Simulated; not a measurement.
## TaB2Mo under changes of volume

One of the cells (10.779 Å³/atom); the others are scaled copies at fixed shape and fractional positions:

```
Ta Mo B
1.0
     3.12205    0.00000    0.00000
     0.00000    1.61160    4.28445
     0.00000   -1.61160    4.28445
Ta Mo B
1 1 2
Cartesian
  0.0000 0.0000 1.2510
  1.5610 0.0000 7.3320
  0.0000 0.0000 3.7679
  1.5610 0.0000 4.7869
```

The cell comes from a database or a generator and needn't be the stable form of this composition.

```yaml
Program: an electronic-structure code
Functional: PBEsol
Potentials_or_basis: built-in PAW
Cutoff: "420 eV (not typed: the program's choice for these potentials)"
k_mesh: 9 × 9 × 9
Occupations: fermi-dirac, width 0.05 eV
Spin: no spin polarisation
```

| volume (Å³/atom) | energy over the lowest point (meV/atom) | pressure (GPa) | largest force (eV/Å) |
| --- | --- | --- | --- |
| 10.132 | 23.85 | 16.5 | 0.241 |
| 10.347 | 6.99 | 8.8 | 0.162 |
| 10.563 | 0.00 | 1.8 | 0.089 |
| 10.779 | ? | ? | ? |
| 10.994 | 11.81 | -10.1 | 0.053 |
| 11.210 | 28.96 | -15.2 | 0.100 |
| 11.425 | 52.63 | -19.8 | 0.154 |

Question: What does the run at 10.779 Å³/atom give?

Answer: Energy over the lowest point 1.90 meV/atom; pressure -4.5 GPa; largest force 0.021 eV/Å.

Worked out: A Birch-Murnaghan fit of order 3 (a polynomial in V^(-2/3)) to the other rows has its minimum at 10.62 Å³/atom with B0 = V·E''(V) = 316 GPa and B' = 4.1 at fixed shape and positions, which overstates the stiffness. It gives 1.89 meV/atom at 10.779 Å³/atom, against the run's 1.90, and -dE/dV = -4.5 GPa, against -4.5.

Energies are extrapolated to zero smearing.

Caveats: the PAW data sets come from PBE, with cores solved anew for the run's functional, which leaves a small shift of forces and pressure.

Run times: 7 timed runs behind this (PBEsol single point; inputs of 4 atoms) took 5.2 to 8.3 s of wall time each (median 5.5 s), on one thread of Intel Xeon at 2.3 GHz. Launch command: `dft run input.yaml --threads 1 --pin off --max-ram 3584MiB --backend cpu --events-out ev --progress --plain --runs-dir out`. The hosts were shared with other jobs. The program was a development build.
